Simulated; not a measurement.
# AlGaN₂: two normal modes frozen in, part 3 of 3

A grid of calculations on AlGaN2 (P3m1, No. 156; 4 atoms in the cell), to see where the energy is lowest and how it rises around there.

DFT PBE, scalar-relativistic, plane waves, PAW.

## (14) The run at (0.000 Å, −0.087 Å)

input.yaml reads:

```yaml
crystal:
  lattice:
    - [3.1719959839, 0.0, 0.0]
    - [-1.5859979919, 2.7470291028, 0.0]
    - [0.0, 0.0, 5.1427418337]
  atoms:
    - { symbol: Al, position: [0.0006939995, 0.0, 0.9992634812] }
    - { symbol: Ga, position: [0.6714994956, 0.3333333333, 0.4972485669] }
    - { symbol: "N", position: [0.6686062749, 0.3333333333, 0.1116591392] }
    - { symbol: "N", position: [-0.0273329476, 0.0, 0.6282288226] }
basis:
  ecutwfc: 520.0
kpoints:
  mp_grid: { grid: [9, 9, 6] }
hamiltonian:
  xc: pbe
  pseudopotentials: { kind: paw, paw: { folder: soft_1 } }
scf:
  occupations: { method: gaussian, width: 0.05 }
output:
  forces: true
  stress: true
  eigenvalues: true
```

The run is started by

```
> dft run input.yaml --threads 1 --pin off --max-ram 2048MiB --backend cpu --events-out ev --progress --plain --runs-dir out
```

What it wrote, shortened:

```text
Warning: RAYON_NUM_THREADS=1 ignored (pool sized by the plan → 1); use --threads N
[...]
Pseudopotentials: kind: paw
Pseudopotential: Al, paw, valence charge 3, recommended cutoff 420 eV (normal), <dir>
Pseudopotential: Ga, paw, valence charge 13, recommended cutoff 420 eV (normal), <dir>
Pseudopotential: N, paw, valence charge 5, recommended cutoff 420 eV (normal), <dir>
Functional definition: PBE
[...]
Crystal: 4 atoms, lattice volume = 44.812 Å³
[...]
  atom   4  N      1.35244781    -0.23822738     0.16230853
[...]
--- Stress (GPa, compression-positive) ---
        1.072768      -3.564559       1.959581
       -3.564575       0.433563      -0.506185
        1.959571      -0.506238       0.238466
  P = ⅓ Tr σ = 0.5816 GPa (5.816 kbar)
--- Band table (eV; the first three rows and the last of 244) ---
  k-point 0: bands = ["-7.2923", "-6.1080", "-5.0089", "-4.9711", "-4.7498", "-4.7399", "-3.9290", "1.7543", "7.0308", "7.1942", "8.0195", "8.1438", "8.3390", "10.8865", "13.5728", "17.6986", "18.5645"]
[...]
```

Run time: 24 s. Hardware: 1 thread of Intel Xeon Platinum 8259CL at 2.50GHz (Skylake/Cascade Lake), shared host; peak memory 0.6 GiB.

That is 68 meV from the zero.

## (15) The map

25 points were computed, 24 more follow by symmetry. Energies in meV, from the relaxed high-symmetry cell:

```
amplitude of mode 7 (546 cm⁻¹), largest displacement (Å) ↓, amplitude of mode 4 (182 cm⁻¹), largest displacement (Å) →  −0.290  −0.193  −0.097  0.000  0.097  0.193  0.290
                                                                                                                 0.130     460     289     187    153    188    290    460
                                                                                                                 0.087     373     203     101     68    101    202    371
                                                                                                                 0.043     321     152      50     17     50    151    320
                                                                                                                 0.000     303     134      33      0     33    134    303
                                                                                                                −0.043     320     151      50     17     50    152    321
                                                                                                                −0.087     371     202     101     68    101    203    373
                                                                                                                −0.130     460     290     188    153    187    289    460
```

On the same grid, pressure (GPa):

```csv
"amplitude of mode 7 (546 cm⁻¹), largest displacement (Å) ↓, amplitude of mode 4 (182 cm⁻¹), largest displacement (Å) →",−0.290,−0.193,−0.097,0.000,0.097,0.193,0.290
0.130,−0.83,0.02,0.76,1.32,1.64,1.73,1.64
0.087,−1.18,−0.44,0.17,0.58,0.75,0.69,0.46
0.043,−1.22,−0.60,−0.12,0.14,0.17,−0.04,−0.41
0.000,−0.97,−0.47,−0.12,0.00,−0.12,−0.47,−0.97
−0.043,−0.41,−0.04,0.17,0.14,−0.12,−0.60,−1.22
−0.087,0.46,0.69,0.75,0.58,0.17,−0.44,−1.18
−0.130,1.64,1.73,1.64,1.32,0.76,0.02,−0.83
```

## (16) Summary of results

The summary covers parts 1 to 3. Changes of volume or cell count from the first structure of part 1.

| quantity | value |
| --- | --- |
| relaxed cell | a = 3.172 Å, b = 3.172 Å, c = 5.143 Å, α = 90.00°, β = 90.00°, γ = 120.00° |
| space group (0.01 Å) | P3m1 (No. 156) |
| volume | 11.20 Å³/atom |
| lowest point | (0.000 Å, 0.000 Å), 0 meV |
| highest computed point | (−0.290 Å, −0.130 Å), 460 meV above the lowest |
| modes | 12 from 0 to 685 cm⁻¹ |
| pressure (GPa) | −1.22 at (−0.290 Å, 0.043 Å) to 1.73 at (−0.193 Å, −0.130 Å); 0.00 at the lowest point |
| time for all points | 10 min on 1 thread, shared host |

In words: The relaxed volume is 2.6 % larger than at the start. No mode of this cell is imaginary beyond 10 cm⁻¹; other wave vectors were not probed. The lowest computed point is at (0.000 Å, 0.000 Å), which is the relaxed high-symmetry cell itself. No other kind of well shows on this grid. The highest computed point, (−0.290 Å, −0.130 Å), lies 460 meV above the lowest. Round the minimum the two coordinates are nearly uncoupled.
